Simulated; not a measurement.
# The arsenic atom (quartet): density functionals in def2-TZVPP

Aim: run the arsenic atom (quartet) with a set of functionals in one basis and compare levels, spin and time.

Method: def2-TZVPP, all electrons in the functionals, frozen cores in the correlation of double hybrids and RPA; program: unnamed code, Gaussian basis.

The runs, in order: SPW92, PBE, BLYP, revPBE, r2SCAN, B97M-V, PBE0, B3LYP, r2SCANh, r2SCAN0, BHLYP, CAM-B3LYP, wB97X-V, wB97M-V, HSE06, B2PLYP, PBE-QIDH, RPA-PBE.

## (1) The atom

A free atom, in its lowest state of this spin that the program finds. No spin-orbit coupling is included. The filled d shell of As may be among the frozen orbitals whatever the setting's name suggests; the logs give the count.

1 atom, charge 0, spin multiplicity 4.

No dispersion term is added; B97M-V, wB97X-V, wB97M-V hold VV10 nonlocal correlation. B3LYP takes the VWN-RPA correlation. HSE06 is the plane-wave form.

## (2) SPW92 (unrestricted)

Input file in.yaml:

```yaml
crystal:
  periodic: [false, false, false]
  atoms:
    - {symbol: As, position_ang: [0.000000, 0.000000, 0.000000]}
basis:
  gaussian: {orbitals: def2-TZVPP}
magnetization: {spin_polarized: true, initial_magnetization: 3}
hamiltonian: {xc: {name: SPW92}}
```

Launch:

```bash
dft run in.yaml --threads 1 --pin off --events-out ev --progress --plain --max-ram 2393MiB
```

Standard output:

```text
Functional definition: SPW92
  name "SPW92"
  cite "Dirac, Proc. Camb. Phil. Soc. 26, 376 (1930) doi:10.1017/S0305004100016108"
  cite "Slater, Phys. Rev. 81, 385 (1951) doi:10.1103/PhysRev.81.385"
  cite "Perdew & Wang, Phys. Rev. B 45, 13244 (1992) doi:10.1103/PhysRevB.45.13244"
  exchange = slater_x
  correlation = pw_c
373 factors; their error is unknown
mean field evaluation 1: about -60749.2865 eV, gradient 1.0e1 eV
mean field evaluation 2: about -60749.3650 eV, gradient 8.5e0 eV
mean field evaluation 4: about -60749.4433 eV, gradient 2.0e-2 eV
mean field evaluation 8: about -60749.4411 eV, gradient 2.4e-5 eV
mean field -60749.44107405 eV, -2232.5007820212 hartree, gradient 2.4e-5 eV, S^2 3.750294; 0 other end points of the search recorded, 0 dependent functions left out
reference -60749.44109399 eV, -2232.5007827542 hartree; 18, 15 occupied and 30, 33 virtual orbitals, 373 factors
Total energy: -60749.44109399 eV, -2232.5007827542 hartree
```

Run time: 0.15 s. Hardware: 1 thread of AMD EPYC 9R45, shared host.

From the report: ⟨S²⟩ of the determinant 3.750 (pure quartet: 3.75).

## (3) PBE (unrestricted)

Edit in.yaml of step 2 so:

```diff
@@ -7,2 +7,3 @@
 magnetization: {spin_polarized: true, initial_magnetization: 3}
-hamiltonian: {xc: {name: SPW92}}
+hamiltonian: {xc: {name: PBE}}
+output: {orbitals: {seedname: orbitals}}
```

Same command.

Standard output:

```text
Functional definition: PBE
  name "PBE"
  cite "Perdew, Burke & Ernzerhof, Phys. Rev. Lett. 77, 3865 (1996) doi:10.1103/PhysRevLett.77.3865"
  parent pbe
  parameter kappa = 0.804
  parameter beta = 0.06672455060314922
  exchange = pbe_x(kappa = kappa, mu = beta*pi^2/3)
  correlation = pbe_c(beta = beta)
373 factors; their error is unknown
mean field evaluation 1: about -60830.1395 eV, gradient 7.8e0 eV
mean field evaluation 2: about -60830.2028 eV, gradient 6.3e0 eV
mean field evaluation 4: about -60830.2464 eV, gradient 3.5e-2 eV
mean field evaluation 8: about -60830.2441 eV, gradient 5.4e-5 eV
mean field -60830.24414214 eV, -2235.4702400034 hartree, gradient 5.4e-5 eV, S^2 3.750388; 0 other end points of the search recorded, 0 dependent functions left out
reference -60830.24416857 eV, -2235.4702409746 hartree; 18, 15 occupied and 30, 33 virtual orbitals, 373 factors
Total energy: -60830.24416857 eV, -2235.4702409746 hartree
```

Run time: 0.24 s. Hardware: 1 thread of AMD EPYC 9R45, shared host.

From the report: ⟨S²⟩ of the determinant 3.750 (pure quartet: 3.75).

## (4) BLYP (unrestricted)

Edit in.yaml of step 3 so:

```diff
@@ -7,3 +7,2 @@
 magnetization: {spin_polarized: true, initial_magnetization: 3}
-hamiltonian: {xc: {name: PBE}}
-output: {orbitals: {seedname: orbitals}}
+hamiltonian: {xc: {name: BLYP}}
```

Same command.

Standard output:

```text
Functional definition: BLYP
  name "BLYP"
  cite "Becke, Phys. Rev. A 38, 3098 (1988) doi:10.1103/PhysRevA.38.3098"
  cite "Lee, Yang & Parr, Phys. Rev. B 37, 785 (1988) doi:10.1103/PhysRevB.37.785"
  parameter beta = 0.0042
  parameter a = 0.04918
  parameter b = 0.132
  parameter c = 0.2533
  parameter d = 0.349
  exchange = b88_x(beta = beta)
  correlation = lyp_c(a = a, b = b, c = c, d = d)
373 factors; their error is unknown
mean field evaluation 1: about -60840.6225 eV, gradient 8.8e0 eV
mean field evaluation 2: about -60840.7020 eV, gradient 7.1e0 eV
mean field evaluation 4: about -60840.7597 eV, gradient 2.3e-2 eV
mean field evaluation 8: about -60840.7576 eV, gradient 3.8e-5 eV
mean field -60840.75758150 eV, -2235.8566017735 hartree, gradient 3.8e-5 eV, S^2 3.750229; 0 other end points of the search recorded, 0 dependent functions left out
reference -60840.75779350 eV, -2235.8566095643 hartree; 18, 15 occupied and 30, 33 virtual orbitals, 373 factors
Total energy: -60840.75779350 eV, -2235.8566095643 hartree
```

Wall time 0.24 s (1 thread of AMD EPYC 9R45, shared host).

From the report: ⟨S²⟩ of the determinant 3.750 (pure quartet: 3.75).

## (5) revPBE (unrestricted)

Edit in.yaml of step 4 so:

```diff
@@ -7,2 +7,2 @@
 magnetization: {spin_polarized: true, initial_magnetization: 3}
-hamiltonian: {xc: {name: BLYP}}
+hamiltonian: {xc: {name: revPBE}}
```

Launched as before.

Standard output:

```text
Functional definition: revPBE
  name "revPBE"
  cite "Zhang & Yang, Phys. Rev. Lett. 80, 890 (1998) doi:10.1103/PhysRevLett.80.890"
  cite "Perdew, Burke & Ernzerhof, Phys. Rev. Lett. 77, 3865 (1996) doi:10.1103/PhysRevLett.77.3865"
  parameter kappa = 1.245
  parameter beta = 0.06672455060314922
  exchange = pbe_x(kappa = kappa, mu = beta*pi^2/3)
  correlation = pbe_c(beta = beta)
373 factors; their error is unknown
mean field evaluation 1: about -60834.6007 eV, gradient 7.3e0 eV
mean field evaluation 2: about -60834.6588 eV, gradient 5.7e0 eV
mean field evaluation 4: about -60834.6943 eV, gradient 4.6e-2 eV
mean field evaluation 8: about -60834.6920 eV, gradient 5.1e-5 eV
mean field -60834.69199256 eV, -2235.6336954912 hartree, gradient 5.1e-5 eV, S^2 3.750425; 0 other end points of the search recorded, 0 dependent functions left out
reference -60834.69202550 eV, -2235.6336967020 hartree; 18, 15 occupied and 30, 33 virtual orbitals, 373 factors
Total energy: -60834.69202550 eV, -2235.6336967020 hartree
```

Run time: 0.24 s. Hardware: 1 thread of AMD EPYC 9R45, shared host.

From the report: ⟨S²⟩ of the determinant 3.750 (pure quartet: 3.75).

## (6) r2SCAN (unrestricted)

Edit in.yaml of step 5 so:

```diff
@@ -7,2 +7,2 @@
 magnetization: {spin_polarized: true, initial_magnetization: 3}
-hamiltonian: {xc: {name: revPBE}}
+hamiltonian: {xc: {name: r2SCAN}}
```

Same command.

Standard output:

```text
Functional definition: r2SCAN
  name "r2SCAN"
  cite "Furness, Kaplan, Ning, Perdew & Sun, J. Phys. Chem. Lett. 11, 8208 (2020) doi:10.1021/acs.jpclett.0c02405"
  cite "Furness, Kaplan, Ning, Perdew & Sun, J. Phys. Chem. Lett. 11, 9248 (2020) doi:10.1021/acs.jpclett.0c03077"
  parent r2scan
  parameter k0 = 0.174
  parameter k1 = 0.065
  parameter a1 = 4.9479
  exchange = r2scan_x(k0 = k0, k1 = k1, a1 = a1)
  correlation = r2scan_c
373 factors; their error is unknown
mean field evaluation 1: about -60839.1354 eV, gradient 5.0e0 eV
mean field evaluation 2: about -60839.1939 eV, gradient 2.8e0 eV
mean field evaluation 4: about -60839.2032 eV, gradient 1.3e-1 eV
mean field evaluation 8: about -60839.2009 eV, gradient 4.6e-5 eV
mean field -60839.20090654 eV, -2235.7993950237 hartree, gradient 4.6e-5 eV, S^2 3.750721; 0 other end points of the search recorded, 0 dependent functions left out
reference -60839.20091353 eV, -2235.7993952809 hartree; 18, 15 occupied and 30, 33 virtual orbitals, 373 factors
Total energy: -60839.20091353 eV, -2235.7993952809 hartree
```

Wall time 0.42 s (1 thread of AMD EPYC 9R45, shared host).

From the report: ⟨S²⟩ of the determinant 3.751 (pure quartet: 3.75).

## (7) B97M-V (unrestricted)

Edit in.yaml of step 6 so:

```diff
@@ -7,2 +7,2 @@
 magnetization: {spin_polarized: true, initial_magnetization: 3}
-hamiltonian: {xc: {name: r2SCAN}}
+hamiltonian: {xc: {name: B97M-V}}
```

Launched as before.

Standard output:

```text
Functional definition: B97M-V
  name "B97M-V"
  cite "Mardirossian & Head-Gordon, J. Chem. Phys. 142, 074111 (2015) doi:10.1063/1.4907719"
  cite "Becke, J. Chem. Phys. 107, 8554 (1997) doi:10.1063/1.475007"
  cite "Vydrov & Van Voorhis, J. Chem. Phys. 133, 244103 (2010) doi:10.1063/1.3521275"
  # Of w^i u^j: cxij and so on, Table III.
  parameter cx00 = 1.000
  parameter cx01 = 1.308
  parameter cx02 = 1.901
  parameter cx10 = 0.416
  parameter cx11 = 3.070
  parameter css00 = 1.000
  parameter css02 = -1.855
  parameter css10 = -5.668
  parameter css32 = -20.497
  parameter css42 = -20.364
  parameter cos00 = 1.000
  parameter cos01 = 1.573
  parameter cos03 = -6.298
  parameter cos10 = 2.535
  parameter cos32 = -6.427
  parameter b = 6.0
  parameter c = 0.01
  gx(w, u) = cx00 + cx01*u + cx02*u^2 + (cx10 + cx11*u)*w
  gss(w, u) = css00 + css02*u^2 + css10*w + (css32*w^3 + css42*w^4)*u^2
  gos(w, u) = cos00 + cos01*u + cos03*u^3 + cos10*w + cos32*w^3*u^2
  exchange = spin_sum(e_x_unif_s*gx(b97_w, b97_u_x))
  correlation = spin_sum(e_c_pw_mod_same_spin*gss(b97_w, b97_u_same))
      + integral(e_c_pw_mod_opposite_spin*gos(b97_w_opposite, b97_u_opposite)) + vv10(b, c)
373 factors; their error is unknown
mean field evaluation 1: about -60828.0078 eV, gradient 3.5e0 eV
mean field evaluation 2: about -60828.0644 eV, gradient 1.2e0 eV
mean field evaluation 4: about -60828.0750 eV, gradient 4.2e-2 eV
mean field evaluation 8: about -60828.0731 eV, gradient 1.2e-4 eV
mean field -60828.07307991 eV, -2235.3904549379 hartree, gradient 4.9e-6 eV, S^2 3.750580; 0 other end points of the search recorded, 0 dependent functions left out
reference -60828.07311255 eV, -2235.3904561374 hartree; 18, 15 occupied and 30, 33 virtual orbitals, 373 factors
Total energy: -60828.07311255 eV, -2235.3904561374 hartree
```

Wall time 0.69 s (1 thread of AMD EPYC 9R45, shared host).

From the report: ⟨S²⟩ of the determinant 3.751 (pure quartet: 3.75).

## (8) PBE0 (unrestricted)

Edit in.yaml of step 7 so:

```diff
@@ -7,2 +7,3 @@
 magnetization: {spin_polarized: true, initial_magnetization: 3}
-hamiltonian: {xc: {name: B97M-V}}
+hamiltonian: {xc: {name: PBE0}}
+output: {orbitals: {seedname: orbitals}}
```

Same command.

Standard output:

```text
Functional definition: PBE0
  name "PBE0"
  cite "Adamo & Barone, J. Chem. Phys. 110, 6158 (1999) doi:10.1063/1.478522"
  cite "Perdew, Burke & Ernzerhof, Phys. Rev. Lett. 77, 3865 (1996) doi:10.1103/PhysRevLett.77.3865"
  parent pbe
  parameter a = 0.25
  parameter kappa = 0.804
  parameter beta = 0.06672455060314922
  exchange = (1 - a)*pbe_x(kappa = kappa, mu = beta*pi^2/3) + a*exact_x
  correlation = pbe_c(beta = beta)
318 factors; integrals over basis functions are off by at most 5.8e-5 eV
mean field evaluation 1: about -60832.0732 eV, gradient 4.2e0 eV
mean field evaluation 2: about -60832.1090 eV, gradient 2.3e0 eV
mean field evaluation 4: about -60832.1148 eV, gradient 5.0e-1 eV
mean field evaluation 8: about -60832.1160 eV, gradient 1.7e-3 eV
mean field -60832.11597780 eV, -2235.5390286949 hartree, gradient 8.9e-5 eV, S^2 3.750463; 0 other end points of the search recorded, 0 dependent functions left out
reference -60832.11599771 eV, -2235.5390294265 hartree; 18, 15 occupied and 30, 33 virtual orbitals, 318 factors
Total energy: -60832.11599771 eV, -2235.5390294265 hartree
```

Wall time 0.33 s (1 thread of AMD EPYC 9R45, shared host).

From the report: ⟨S²⟩ of the determinant 3.750 (pure quartet: 3.75).

## (9) B3LYP (unrestricted)

Edit in.yaml of step 8 so:

```diff
@@ -7,3 +7,2 @@
 magnetization: {spin_polarized: true, initial_magnetization: 3}
-hamiltonian: {xc: {name: PBE0}}
-output: {orbitals: {seedname: orbitals}}
+hamiltonian: {xc: {name: B3LYP}}
```

Same command.

Standard output:

```text
Functional definition: B3LYP
  name "B3LYP"
  cite "Stephens, Devlin, Chabalowski & Frisch, J. Phys. Chem. 98, 11623 (1994) doi:10.1021/j100096a001"
  cite "Becke, Phys. Rev. A 38, 3098 (1988) doi:10.1103/PhysRevA.38.3098"
  cite "Lee, Yang & Parr, Phys. Rev. B 37, 785 (1988) doi:10.1103/PhysRevB.37.785"
  cite "Vosko, Wilk & Nusair, Can. J. Phys. 58, 1200 (1980) doi:10.1139/p80-159"
  parameter a0 = 0.2
  parameter ax = 0.72
  parameter ac = 0.81
  exchange = (1 - a0 - ax)*slater_x + ax*b88_x + a0*exact_x
  correlation = (1 - ac)*vwn_rpa_c + ac*lyp_c
318 factors; integrals over basis functions are off by at most 5.8e-5 eV
mean field evaluation 1: about -60840.4800 eV, gradient 5.5e0 eV
mean field evaluation 2: about -60840.5294 eV, gradient 3.4e0 eV
mean field evaluation 4: about -60840.5429 eV, gradient 5.2e-2 eV
mean field evaluation 8: about -60840.5435 eV, gradient 1.4e-4 eV
mean field -60840.54349106 eV, -2235.8487340948 hartree, gradient 5.2e-6 eV, S^2 3.750277; 0 other end points of the search recorded, 0 dependent functions left out
reference -60840.54364938 eV, -2235.8487399129 hartree; 18, 15 occupied and 30, 33 virtual orbitals, 318 factors
Total energy: -60840.54364938 eV, -2235.8487399129 hartree
```

Run time: 0.3 s. Hardware: 1 thread of AMD EPYC 9R45, shared host.

From the report: ⟨S²⟩ of the determinant 3.750 (pure quartet: 3.75).

## (10) r2SCANh (unrestricted)

Edit in.yaml of step 9 so:

```diff
@@ -7,2 +7,2 @@
 magnetization: {spin_polarized: true, initial_magnetization: 3}
-hamiltonian: {xc: {name: B3LYP}}
+hamiltonian: {xc: {name: r2SCANh}}
```

The command is unchanged.

Standard output:

```text
Functional definition: r2SCANh
  name "r2SCANh"
  cite "Bursch, Neugebauer, Ehlert & Grimme, J. Chem. Phys. 156, 134105 (2022) doi:10.1063/5.0086040"
  cite "Furness, Kaplan, Ning, Perdew & Sun, J. Phys. Chem. Lett. 11, 8208 (2020) doi:10.1021/acs.jpclett.0c02405"
  cite "Furness, Kaplan, Ning, Perdew & Sun, J. Phys. Chem. Lett. 11, 9248 (2020) doi:10.1021/acs.jpclett.0c03077"
  parent r2scan
  parameter a = 0.1
  parameter k0 = 0.174
  parameter k1 = 0.065
  parameter a1 = 4.9479
  exchange = (1 - a)*r2scan_x(k0 = k0, k1 = k1, a1 = a1) + a*exact_x
  correlation = r2scan_c
318 factors; integrals over basis functions are off by at most 5.8e-5 eV
mean field evaluation 1: about -60839.0486 eV, gradient 4.1e0 eV
mean field evaluation 2: about -60839.0971 eV, gradient 1.8e0 eV
mean field evaluation 4: about -60839.1024 eV, gradient 1.3e-1 eV
mean field evaluation 8: about -60839.1026 eV, gradient 1.8e-4 eV
mean field -60839.10263177 eV, -2235.7957834927 hartree, gradient 7.7e-6 eV, S^2 3.750688; 0 other end points of the search recorded, 0 dependent functions left out
reference -60839.10263816 eV, -2235.7957837274 hartree; 18, 15 occupied and 30, 33 virtual orbitals, 318 factors
Total energy: -60839.10263816 eV, -2235.7957837274 hartree
```

It took 0.57 s on 1 thread of AMD EPYC 9R45, shared host.

From the report: ⟨S²⟩ of the determinant 3.751 (pure quartet: 3.75).

## (11) r2SCAN0 (unrestricted)

Edit in.yaml of step 10 so:

```diff
@@ -7,2 +7,2 @@
 magnetization: {spin_polarized: true, initial_magnetization: 3}
-hamiltonian: {xc: {name: r2SCANh}}
+hamiltonian: {xc: {name: r2SCAN0}}
```

Same command.

Standard output:

```text
Functional definition: r2SCAN0
  name "r2SCAN0"
  cite "Bursch, Neugebauer, Ehlert & Grimme, J. Chem. Phys. 156, 134105 (2022) doi:10.1063/5.0086040"
  cite "Furness, Kaplan, Ning, Perdew & Sun, J. Phys. Chem. Lett. 11, 8208 (2020) doi:10.1021/acs.jpclett.0c02405"
  cite "Furness, Kaplan, Ning, Perdew & Sun, J. Phys. Chem. Lett. 11, 9248 (2020) doi:10.1021/acs.jpclett.0c03077"
  parent r2scan
  parameter a = 0.25
  parameter k0 = 0.174
  parameter k1 = 0.065
  parameter a1 = 4.9479
  exchange = (1 - a)*r2scan_x(k0 = k0, k1 = k1, a1 = a1) + a*exact_x
  correlation = r2scan_c
318 factors; integrals over basis functions are off by at most 5.8e-5 eV
mean field evaluation 1: about -60838.9216 eV, gradient 3.1e0 eV
mean field evaluation 2: about -60838.9617 eV, gradient 8.1e-1 eV
mean field evaluation 4: about -60838.9648 eV, gradient 2.6e-1 eV
mean field evaluation 8: about -60838.9651 eV, gradient 2.7e-4 eV
mean field -60838.96510087 eV, -2235.7907293255 hartree, gradient 1.6e-5 eV, S^2 3.750646; 0 other end points of the search recorded, 0 dependent functions left out
reference -60838.96510634 eV, -2235.7907295264 hartree; 18, 15 occupied and 30, 33 virtual orbitals, 318 factors
Total energy: -60838.96510634 eV, -2235.7907295264 hartree
```

Run time: 0.6 s. Hardware: 1 thread of AMD EPYC 9R45, shared host.

From the report: ⟨S²⟩ of the determinant 3.751 (pure quartet: 3.75).

## (12) BHLYP (unrestricted)

Edit in.yaml of step 11 so:

```diff
@@ -7,2 +7,2 @@
 magnetization: {spin_polarized: true, initial_magnetization: 3}
-hamiltonian: {xc: {name: r2SCAN0}}
+hamiltonian: {xc: {name: BHLYP}}
```

Same command.

Standard output:

```text
Functional definition: BHLYP
  name "BHLYP"
  cite "Becke, J. Chem. Phys. 98, 1372 (1993) doi:10.1063/1.464304"
  cite "Becke, Phys. Rev. A 38, 3098 (1988) doi:10.1103/PhysRevA.38.3098"
  cite "Lee, Yang & Parr, Phys. Rev. B 37, 785 (1988) doi:10.1103/PhysRevB.37.785"
  parameter a = 0.5
  exchange = (1 - a)*b88_x + a*exact_x
  correlation = lyp_c
318 factors; integrals over basis functions are off by at most 5.8e-5 eV
mean field evaluation 1: about -60839.1802 eV, gradient 2.7e0 eV
mean field evaluation 2: about -60839.2109 eV, gradient 6.7e-1 eV
mean field evaluation 4: about -60839.2127 eV, gradient 6.9e-1 eV
mean field evaluation 8: about -60839.2142 eV, gradient 4.0e-3 eV
mean field -60839.21422855 eV, -2235.7998845985 hartree, gradient 1.8e-5 eV, S^2 3.750338; 0 other end points of the search recorded, 0 dependent functions left out
reference -60839.21433592 eV, -2235.7998885443 hartree; 18, 15 occupied and 30, 33 virtual orbitals, 318 factors
Total energy: -60839.21433592 eV, -2235.7998885443 hartree
```

Run time: 0.33 s. Hardware: 1 thread of AMD EPYC 9R45, shared host.

From the report: ⟨S²⟩ of the determinant 3.750 (pure quartet: 3.75).

## (13) CAM-B3LYP (unrestricted)

Edit in.yaml of step 12 so:

```diff
@@ -7,2 +7,2 @@
 magnetization: {spin_polarized: true, initial_magnetization: 3}
-hamiltonian: {xc: {name: BHLYP}}
+hamiltonian: {xc: {name: CAM-B3LYP}}
```

The command is unchanged.

Standard output:

```text
Functional definition: CAM-B3LYP
  name "CAM-B3LYP"
  cite "Yanai, Tew & Handy, Chem. Phys. Lett. 393, 51 (2004) doi:10.1016/j.cplett.2004.06.011"
  cite "Iikura, Tsuneda, Yanai & Hirao, J. Chem. Phys. 115, 3540 (2001) doi:10.1063/1.1383587"
  cite "Becke, Phys. Rev. A 38, 3098 (1988) doi:10.1103/PhysRevA.38.3098"
  cite "Lee, Yang & Parr, Phys. Rev. B 37, 785 (1988) doi:10.1103/PhysRevB.37.785"
  cite "Vosko, Wilk & Nusair, Can. J. Phys. 58, 1200 (1980) doi:10.1139/p80-159"
  parameter alpha = 0.19
  parameter beta = 0.46
  parameter omega = 0.33/bohr
  parameter ac = 0.81
  # Exact exchange under (alpha + beta erf(omega r))/r, Becke's under what is left of 1/r.
  exchange = (1 - alpha - beta)*b88_x + beta*b88_x_sr(omega) + alpha*exact_x + beta*exact_x_lr(omega)
  correlation = (1 - ac)*vwn5_c + ac*lyp_c
318 factors; integrals over basis functions are off by at most 5.8e-5 eV
71 factors; integrals over basis functions are off by at most 1.1e-4 eV
mean field evaluation 1: about -60842.7217 eV, gradient 5.3e0 eV
mean field evaluation 2: about -60842.7476 eV, gradient 3.7e0 eV
mean field evaluation 4: about -60842.7624 eV, gradient 4.8e-1 eV
mean field evaluation 8: about -60842.7634 eV, gradient 2.5e-3 eV
mean field -60842.76340101 eV, -2235.9303142809 hartree, gradient 1.4e-5 eV, S^2 3.750382; 0 other end points of the search recorded, 0 dependent functions left out
reference -60842.76347711 eV, -2235.9303170774 hartree; 18, 15 occupied and 30, 33 virtual orbitals, 318 factors
Total energy: -60842.76347711 eV, -2235.9303170774 hartree
```

It took 0.39 s on 1 thread of AMD EPYC 9R45, shared host.

From the report: ⟨S²⟩ of the determinant 3.750 (pure quartet: 3.75).

## (14) wB97X-V (unrestricted)

Edit in.yaml of step 13 so:

```diff
@@ -7,2 +7,2 @@
 magnetization: {spin_polarized: true, initial_magnetization: 3}
-hamiltonian: {xc: {name: CAM-B3LYP}}
+hamiltonian: {xc: {name: wB97X-V}}
```

Same command.

Standard output:

```text
Functional definition: wB97X-V
  name "wB97X-V"
  cite "Mardirossian & Head-Gordon, Phys. Chem. Chem. Phys. 16, 9904 (2014) doi:10.1039/C3CP54374A"
  cite "Becke, J. Chem. Phys. 107, 8554 (1997) doi:10.1063/1.475007"
  cite "Vydrov & Van Voorhis, J. Chem. Phys. 133, 244103 (2010) doi:10.1063/1.3521275"
  parameter omega = 0.3/bohr
  parameter cx = 0.167
  parameter cx1 = 0.603
  parameter cx2 = 1.194
  parameter css0 = 0.556
  parameter css1 = -0.257
  parameter cos0 = 1.219
  parameter cos1 = -1.850
  parameter b = 6.0
  parameter c = 0.01
  exchange = spin_sum(e_x_unif_sr(omega)*poly(b97_u_x, 1 - cx, cx1, cx2)) + cx*exact_x_sr(omega) + exact_x_lr(omega)
  correlation = spin_sum(e_c_pw_same_spin*poly(b97_u_same, css0, css1))
      + integral(e_c_pw_opposite_spin*poly(b97_u_opposite, cos0, cos1)) + vv10(b, c)
318 factors; integrals over basis functions are off by at most 5.8e-5 eV
60 factors; integrals over basis functions are off by at most 9.4e-5 eV
mean field evaluation 1: about -60833.5631 eV, gradient 4.4e0 eV
mean field evaluation 2: about -60833.5905 eV, gradient 3.0e0 eV
mean field evaluation 4: about -60833.6018 eV, gradient 4.2e-1 eV
mean field evaluation 8: about -60833.6031 eV, gradient 4.4e-3 eV
mean field -60833.60315016 eV, -2235.5936812713 hartree, gradient 3.3e-5 eV, S^2 3.750423; 0 other end points of the search recorded, 0 dependent functions left out
reference -60833.60315153 eV, -2235.5936813216 hartree; 18, 15 occupied and 30, 33 virtual orbitals, 318 factors
Total energy: -60833.60315153 eV, -2235.5936813216 hartree
```

Wall time 0.87 s (1 thread of AMD EPYC 9R45, shared host).

From the report: ⟨S²⟩ of the determinant 3.750 (pure quartet: 3.75).

[end of part 1 of 2]
